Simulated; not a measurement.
# GeH5O (doublet): one geometry, many settings at distance O1–H3 along a hydrogen transfer = 0.960 Å

Aim: run GeH5O (doublet) at one geometry under a spread of methods and options, and see what each costs and gives.

Program: an electronic-structure code, Gaussian basis. Level of theory: the settings change from run to run. These are calculated values, not measurements.

4 further runs of the same task are left out: 4 that didn't finish.

### 1 The system

The geometry derives from fragments relaxed apart (PBE0/def2-TZVP) and kept rigid, so it is no stationary point. A hydrogen atom is moved between rigid fragments. No spin-orbit coupling is included. The filled d shell of Ge may be among the frozen orbitals whatever the setting's name suggests; the logs give the count.

7 atoms, charge 0, spin multiplicity 2.

Atoms are counted from 1 here; the program's logs count them from 0.

Bond lengths: O1–H2 0.960 Å, O1–H3 0.960 Å, Ge4–H5 1.539 Å, Ge4–H6 1.539 Å, Ge4–H7 1.539 Å. Angles: H2–O1–H3 105.1°, H5–Ge4–H6 111.2°, H5–Ge4–H7 111.2°, H6–Ge4–H7 111.2°.

### 2 BCCD(T) on ROHF/STO-3G

Input file in.yaml:

```yaml
crystal:
  periodic: [false, false, false]
  atoms:
    - {symbol: O, position_ang: [-2.623536, -0.009969, -0.000001]}
    - {symbol: H, position_ang: [-2.872846, 0.916606, -0.000001]}
    - {symbol: H, position_ang: [-1.664007, -0.009969, -0.000001]}
    - {symbol: Ge, position_ang: [0.596464, -0.009969, 0.000000]}
    - {symbol: H, position_ang: [1.065131, -1.475884, 0.000000]}
    - {symbol: H, position_ang: [1.065133, 0.722988, -1.269519]}
    - {symbol: H, position_ang: [1.065132, 0.722988, 1.269520]}
basis:
  gaussian: {orbitals: STO-3G}
magnetization: {spin_polarized: false, initial_magnetization: 1}
hamiltonian: {pseudopotentials: {relativity: none}}
correlation: {method: bccd_t, electrons: outside_noble_gas, diis_vectors: 4}
output: {forces: true}
```

Run with:

```
dft run in.yaml --threads 1 --pin off --events-out ev --progress --plain --max-ram 2502MiB
```

Standard output:

```text
Functional definition: HF
  name "HF"
  cite "Fock, Z. Phys. 61, 126 (1930) doi:10.1007/BF01340294"
  parent pbe
  exchange = exact_x
  correlation = 0
310 factors; integrals over basis functions are off by at most 3.0e-5 eV
mean field evaluation 1: about -57915.1275 eV, gradient 1.9e1 eV
mean field evaluation 2: about -57915.1566 eV, gradient 1.9e1 eV
mean field evaluation 4: about -57916.6602 eV, gradient 7.9e-1 eV
mean field evaluation 8: about -57916.6642 eV, gradient 8.8e-6 eV
mean field evaluation 16: about -57916.6242 eV, gradient 2.0e-2 eV
mean field -57916.66419316 eV, -2128.3981517738 hartree, gradient 2.1e-6 eV, S^2 0.750000; 0 other end points of the search recorded, 0 dependent functions left out
15 core orbitals not correlated, not the lowest: weight in the atoms' cores, before any rotation towards them, 0.728 or more for the frozen orbitals, at most 0.172 for the correlated occupied ones
reference -57916.66419316 eV, -2128.3981517738 hartree; 8, 7 occupied and 5, 6 virtual orbitals, 310 factors
second order -1.86215100 eV of doubles, -0.00890334 eV of singles
cycle   1  -2.44172029 eV  change   -5.7e-1 eV  update   6.1e-2
cycle   2  -2.74411614 eV  change   -3.0e-1 eV  update   2.4e-2
cycle   3  -2.74934572 eV  change   -5.2e-3 eV  update   5.5e-3
cycle   4  -2.74939630 eV  change   -5.1e-5 eV  update   2.1e-3
cycle   5  -2.74941463 eV  change   -1.8e-5 eV  update   7.0e-4
cycle   6  -2.74926678 eV  change    1.5e-4 eV  update   2.3e-4
cycle   7  -2.74925657 eV  change    1.0e-5 eV  update   9.3e-5
cycle   8  -2.74924730 eV  change    9.3e-6 eV  update   3.2e-5
cycle   9  -2.74926014 eV  change   -1.3e-5 eV  update   1.3e-5
cycle  10  -2.74926834 eV  change   -8.2e-6 eV  update   6.3e-6
cycle  11  -2.74926934 eV  change   -1.0e-6 eV  update   2.1e-6
perturbative correction -0.01369058 eV, -0.0005031195 hartree
the calculation of the forces begins
Total energy: -57919.42715308 eV, -2128.4996886780 hartree
Atom 0 at    -2.623536    -0.009969    -0.000001 Å, force    -3.866735    -4.389481     0.000000 eV/Å
Atom 1 at    -2.872846     0.916606    -0.000001 Å, force    -0.169621     3.629370     0.000000 eV/Å
Atom 2 at    -1.664007    -0.009969    -0.000001 Å, force     3.595460     0.756798    -0.000000 eV/Å
Atom 3 at     0.596464    -0.009969     0.000000 Å, force     1.547355    -0.020535    -0.000000 eV/Å
Atom 4 at     1.065131    -1.475884     0.000000 Å, force    -0.368977     1.440575     0.000000 eV/Å
Atom 5 at     1.065133     0.722988    -1.269519 Å, force    -0.368742    -0.708363     1.236882 eV/Å
Atom 6 at     1.065132     0.722988     1.269520 Å, force    -0.368742    -0.708363    -1.236882 eV/Å
Dipole moment:     0.196001     0.253070     0.000000 e Å
```

Run time: 0.36 s. Hardware: 1 thread of AMD EPYC 9R45, shared host.

From the report: correlation -2.7630 eV; largest double amplitude 0.07.

### 3 MP2 on ROHF/6-31G*

Changes to in.yaml since step 2:

```diff
@@ -11,6 +11,4 @@
 basis:
-  gaussian: {orbitals: STO-3G}
+  gaussian: {orbitals: "6-31G*"}
 magnetization: {spin_polarized: false, initial_magnetization: 1}
-hamiltonian: {pseudopotentials: {relativity: none}}
-correlation: {method: bccd_t, electrons: outside_noble_gas, diis_vectors: 4}
-output: {forces: true}
+correlation: {method: mp2, electrons: outside_noble_gas}
```

Same command.

Standard output:

```text
Functional definition: HF
  name "HF"
  cite "Fock, Z. Phys. 61, 126 (1930) doi:10.1007/BF01340294"
  parent pbe
  exchange = exact_x
  correlation = 0
595 factors; integrals over basis functions are off by at most 6.7e-4 eV
mean field evaluation 1: about -58577.6536 eV, gradient 3.1e1 eV
mean field evaluation 2: about -58577.6695 eV, gradient 3.1e1 eV
mean field evaluation 4: about -58579.9004 eV, gradient 2.2e0 eV
mean field evaluation 8: about -58579.9264 eV, gradient 1.7e-1 eV
mean field -58579.92656457 eV, -2152.7725943476 hartree, gradient 6.2e-6 eV, S^2 0.750000; 0 other end points of the search recorded, 0 dependent functions left out
mean field evaluation 16: about -58579.3833 eV, gradient 1.3e1 eV
15 core orbitals not correlated: weight in the atoms' cores, before any rotation towards them, 1.000 or more for the frozen orbitals, at most 0.000 for the correlated occupied ones
reference -58579.92656457 eV, -2152.7725943476 hartree; 8, 7 occupied and 37, 38 virtual orbitals, 595 factors
second order -7.07748121 eV of doubles, -0.02796254 eV of singles
Total energy: -58587.03200832 eV, -2153.0337145890 hartree
```

Run time: 0.42 s. Hardware: 1 thread of AMD EPYC 9R45, shared host.

### 4 HF/6-31G

Changes to in.yaml since step 3:

```diff
@@ -11,4 +11,7 @@
 basis:
-  gaussian: {orbitals: "6-31G*"}
-magnetization: {spin_polarized: false, initial_magnetization: 1}
-correlation: {method: mp2, electrons: outside_noble_gas}
+  gaussian: {orbitals: 6-31G, point_charges: [{charge: 1.00, position_ang: [3.808, -0.530, 0.081]}]}
+magnetization: {spin_polarized: true, initial_magnetization: 1}
+hamiltonian: {xc: hf}
+accuracy: high
+scf: {lower_state_search: off}
+output: {orbitals: {seedname: orbitals}}
```

The command is unchanged.

Standard output:

```text
Functional definition: HF
  name "HF"
  cite "Fock, Z. Phys. 61, 126 (1930) doi:10.1007/BF01340294"
  parent pbe
  exchange = exact_x
  correlation = 0
these checks for a lower state are left out or cut short: stability, starts, cluster_reference, orbital_swaps, neighbouring_geometries, increment
892 factors; integrals over basis functions are off by at most 7.0e-9 eV
mean field evaluation 1: about -58575.4212 eV, gradient 2.1e1 eV
mean field evaluation 2: about -58575.4617 eV, gradient 2.2e1 eV
mean field evaluation 4: about -58577.5881 eV, gradient 1.7e0 eV
mean field evaluation 8: about -58577.6253 eV, gradient 2.4e-1 eV
mean field evaluation 16: about -58577.6271 eV, gradient 9.2e-8 eV
mean field -58577.62707573 eV, -2152.6880896912 hartree, gradient 9.2e-8 eV, S^2 0.760439; 0 other end points of the search recorded, 0 dependent functions left out
reference -58577.62707573 eV, -2152.6880896912 hartree; 23, 22 occupied and 25, 26 virtual orbitals, 892 factors
Total energy: -58577.62707573 eV, -2152.6880896912 hartree
Checks for a lower state left out: stability, starts, cluster_reference, orbital_swaps, neighbouring_geometries, increment
```

Run time: 0.33 s. Hardware: 1 thread of AMD EPYC 9R45, shared host.

From the report: ⟨S²⟩ of the determinant 0.760 (pure doublet: 0.75).

### 5 CCSD(T) on UHF/6-31G

Changes to in.yaml since step 4:

```diff
@@ -11,7 +11,5 @@
 basis:
-  gaussian: {orbitals: 6-31G, point_charges: [{charge: 1.00, position_ang: [3.808, -0.530, 0.081]}]}
+  gaussian: {orbitals: 6-31G}
 magnetization: {spin_polarized: true, initial_magnetization: 1}
-hamiltonian: {xc: hf}
-accuracy: high
+correlation: {method: ccsd_t, electrons: valence}
 scf: {lower_state_search: off}
-output: {orbitals: {seedname: orbitals}}
```

The command is unchanged.

Standard output:

```text
Functional definition: HF
  name "HF"
  cite "Fock, Z. Phys. 61, 126 (1930) doi:10.1007/BF01340294"
  parent pbe
  exchange = exact_x
  correlation = 0
these checks for a lower state are left out or cut short: stability, starts, cluster_reference, orbital_swaps, neighbouring_geometries, increment
485 factors; integrals over basis functions are off by at most 4.2e-4 eV
mean field evaluation 1: about -58575.2864 eV, gradient 2.2e1 eV
mean field evaluation 2: about -58575.3114 eV, gradient 2.2e1 eV
mean field evaluation 4: about -58577.5424 eV, gradient 1.6e0 eV
mean field evaluation 8: about -58577.5774 eV, gradient 2.0e-1 eV
mean field evaluation 16: about -58577.5786 eV, gradient 1.1e-6 eV
mean field -58577.57863880 eV, -2152.6863096671 hartree, gradient 1.1e-6 eV, S^2 0.754872; 0 other end points of the search recorded, 0 dependent functions left out
10 core orbitals not correlated: weight in the atoms' cores, before any rotation towards them, 1.000 or more for the frozen orbitals, at most 0.000 for the correlated occupied ones
reference -58577.57863880 eV, -2152.6863096671 hartree; 13, 12 occupied and 25, 26 virtual orbitals, 485 factors
second order -9.19147584 eV of doubles, -0.00000000 eV of singles
cycle   1  -9.15173513 eV  change    4.0e-2 eV  update   6.9e-2
cycle   2  -9.49777813 eV  change   -3.5e-1 eV  update   2.5e-2
cycle   3  -9.53961839 eV  change   -4.2e-2 eV  update   9.7e-3
cycle   4  -9.53542219 eV  change    4.2e-3 eV  update   2.8e-3
cycle   5  -9.53682839 eV  change   -1.4e-3 eV  update   1.3e-3
cycle   6  -9.53674692 eV  change    8.1e-5 eV  update   5.3e-4
cycle   7  -9.53660841 eV  change    1.4e-4 eV  update   1.9e-4
cycle   8  -9.53669834 eV  change   -9.0e-5 eV  update   6.9e-5
cycle   9  -9.53671642 eV  change   -1.8e-5 eV  update   2.2e-5
perturbative correction -0.09986213 eV, -0.0036698657 hartree
Total energy: -58587.21521736 eV, -2153.0404473971 hartree
Checks for a lower state left out: stability, starts, cluster_reference, orbital_swaps, neighbouring_geometries, increment
```

It took 0.84 s on 1 thread of AMD EPYC 9R45, shared host.

From the report: ⟨S²⟩ of the determinant 0.755 (pure doublet: 0.75); correlation -9.6366 eV; T1 0.008; largest double amplitude 0.04.

### 6 The runs in one table

```tsv
level	correlated	functions	energy (eV)	time
BCCD(T) on ROHF/STO-3G	outside noble gas	28	-57919.4272	0.36 s
MP2 on ROHF/6-31G*	outside noble gas	60	-58587.0320	0.42 s
HF/6-31G (beside a point charge)		48	-58577.6271	0.33 s
CCSD(T) on UHF/6-31G	valence	48	-58587.2152	0.84 s
```

### 7 Summary of results

| quantity | value |
| --- | --- |
| runs | 4 |
| quickest | HF/6-31G (beside a point charge), 0.33 s |
| slowest | CCSD(T) on UHF/6-31G, 0.84 s |

What this shows: Total energies in different bases, with other cores or another treatment of relativity can't be set against each other. CCSD(T) on UHF/6-31G took 3 times as long as HF/6-31G (beside a point charge); the jobs differ in more than the method.
